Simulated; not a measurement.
An input for the program (SmTl):

The input input.yaml:

```yaml
crystal:
  lattice:
    - [3.42666919, 0.0, 0.0]
    - [0.0, 3.42666919, 0.0]
    - [0.0, 0.0, 4.14170332]
  atoms:
    - { symbol: Tl, position: [0.5, 0.5, 0.5] }
    - { symbol: Sm, position: [0.0, 0.0, 0.0], spin: 5.0 }
hamiltonian:
  xc: rpbe
  pseudopotentials: { kind: nc }
magnetization:
  spin_polarized: true
kpoints:
  mp_grid: { grid: [8, 8, 7] }
scf:
  occupations: { method: fermi_dirac, width: 0.1 }
output:
  forces: true
  stress: true
  eigenvalues: true
```

Potentials or basis: NC.

Run with:

```console
$ dft run input.yaml --threads 2 --pin off --max-ram 5120MiB --backend cpu --events-out ev --progress --plain --runs-dir out
```

Question: How does this run end?

Answer: The run stopped without a result. It printed:

Output:

```text
Error: no pseudopotential record for Sm at <dir> Nothing was run.
  By this build's list the table `kind: nc`, `accuracy: standard` of `hamiltonian.pseudopotentials` has no Sm in this build's library.
Fix: take Sm from another table that serves this run, or name a record of your own for Sm alone.
  `kind`, and `accuracy` or `source` (`level` with this project's own files alone, `core` of norm-conserving files with no table named), under `hamiltonian.pseudopotentials` apply to every element of the deck. For PBE this build's library has files of Sm, which may not all serve this run, under
    kind: nc       accuracy: lanthanide_3plus (`lanthanide_3plus` for 3+ ions alone)
    kind: paw      source: dft or jth, or accuracy: standard or stringent (the limits of `source: dft`: that key's Limitations)
  To change Sm alone, name a record of the deck's `kind` under `hamiltonian.pseudopotentials.paw`, as `Sm: <path>` (`python -m dft.pseudopotential add <file.upf> <file.paw>` makes one from a UPF file).
  `python` is the interpreter of the environment that holds the engine's wheel, or a checkout's `.venv/bin/python`.
```

The RPBE single point behind this (2 atoms in its input) lasted 0.03 s of wall time on 2 threads of Intel Xeon at 2.6 GHz (Ice Lake), with a peak memory of 0.093 GiB. The host was shared with other jobs. The program was a development build.
